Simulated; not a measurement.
Relaxation of a periodic cell of 19 atoms, NaSi₆O₁₂ (host SiO2, host structure C2/c, interstitial Na), cell charge +1, to a largest force component of 0.03 eV/Å in at most 60 steps.

Theory: DFT PBE, scalar-relativistic, plane waves, PAW. Settings: PAW set soft_1, cutoff 420 eV, k mesh 2x2x2, fermi-dirac smearing 0.02 eV, no spin polarisation.

```xyz
19
Lattice="6.8930 -2.4212 0.0000 6.8930 2.4212 0.0000 -5.5007 0.0000 6.7967" Properties=species:S:1:pos:R:3
Si 5.591 1.174 4.447
Si -0.056 1.174 5.748
Si 2.695 -1.174 2.350
Si 8.341 -1.174 1.049
Si 5.518 -2.295 1.699
Si 2.767 2.295 5.098
O 4.277 -1.354 2.109
O 6.759 -1.354 1.289
O 4.008 1.354 4.687
O 1.526 1.354 5.508
O 5.957 1.610 2.940
O 5.078 1.610 0.459
O 2.291 0.370 2.122
O 8.745 0.370 1.276
O 5.995 -0.370 4.675
O -0.460 -0.370 5.520
O 3.207 -1.610 6.338
O 2.328 -1.610 3.857
Na 4.344 0.662 2.172
```

Q: Where does it end, and by what steps?

A: The forces met the threshold. The force dipped under the threshold on the way, but the program's further checks kept it going. Limits of this set-up: coarse k mesh, charged cell in a uniform background, uncorrected. After 11 steps the energy has fallen by 1.280 eV; O14 moved furthest, 0.82 Å. Joined: O14–Na19 (3.40 → 2.61 Å).

```
step  energy less start (eV)  largest force component (eV/Å)  accepted
   0                  0.0000                           3.094       yes
   1                 -0.4509                           1.956       yes
   2                 -0.9255                           0.507       yes
   3                 -1.0755                           0.354       yes
   4                 -1.1585                           0.110       yes
   5                 -1.2076                           0.185       yes
   6                 -1.2696                           0.148       yes
   7                 -1.2795                           0.027       yes
   8                 -1.2795                           0.026       yes
   9                 -1.2800                           0.045       yes
  10                 -1.2804                           0.004       yes
  11                 -1.2804                           0.004       yes
```

```xyz
19
Lattice="6.8930 -2.4212 0.0000 6.8930 2.4212 0.0000 -5.5007 0.0000 6.7967" Properties=species:S:1:pos:R:3
Si 5.596 1.425 4.692
Si -0.011 1.308 5.941
Si 2.663 -1.470 2.155
Si 8.312 -1.309 0.809
Si 5.770 -1.970 1.925
Si 2.584 2.003 4.890
O 4.308 -1.299 2.260
O 6.869 -0.882 1.460
O 3.976 1.231 4.519
O 1.470 0.925 5.379
O 6.141 1.988 3.244
O 5.549 1.811 0.699
O 2.054 -0.016 1.822
O 9.335 -0.051 0.899
O 6.235 -0.029 4.930
O -0.951 -0.023 5.949
O 2.781 -1.754 6.072
O 2.094 -2.067 3.536
Na 4.138 0.842 2.164
```

Whether the end is a true minimum wasn't checked by a vibrational analysis.

The run took 38 s on 1 thread of Intel(R) Xeon(R) 6975P-C (Granite Rapids), with other jobs on the host, peak memory 0.58 GiB.
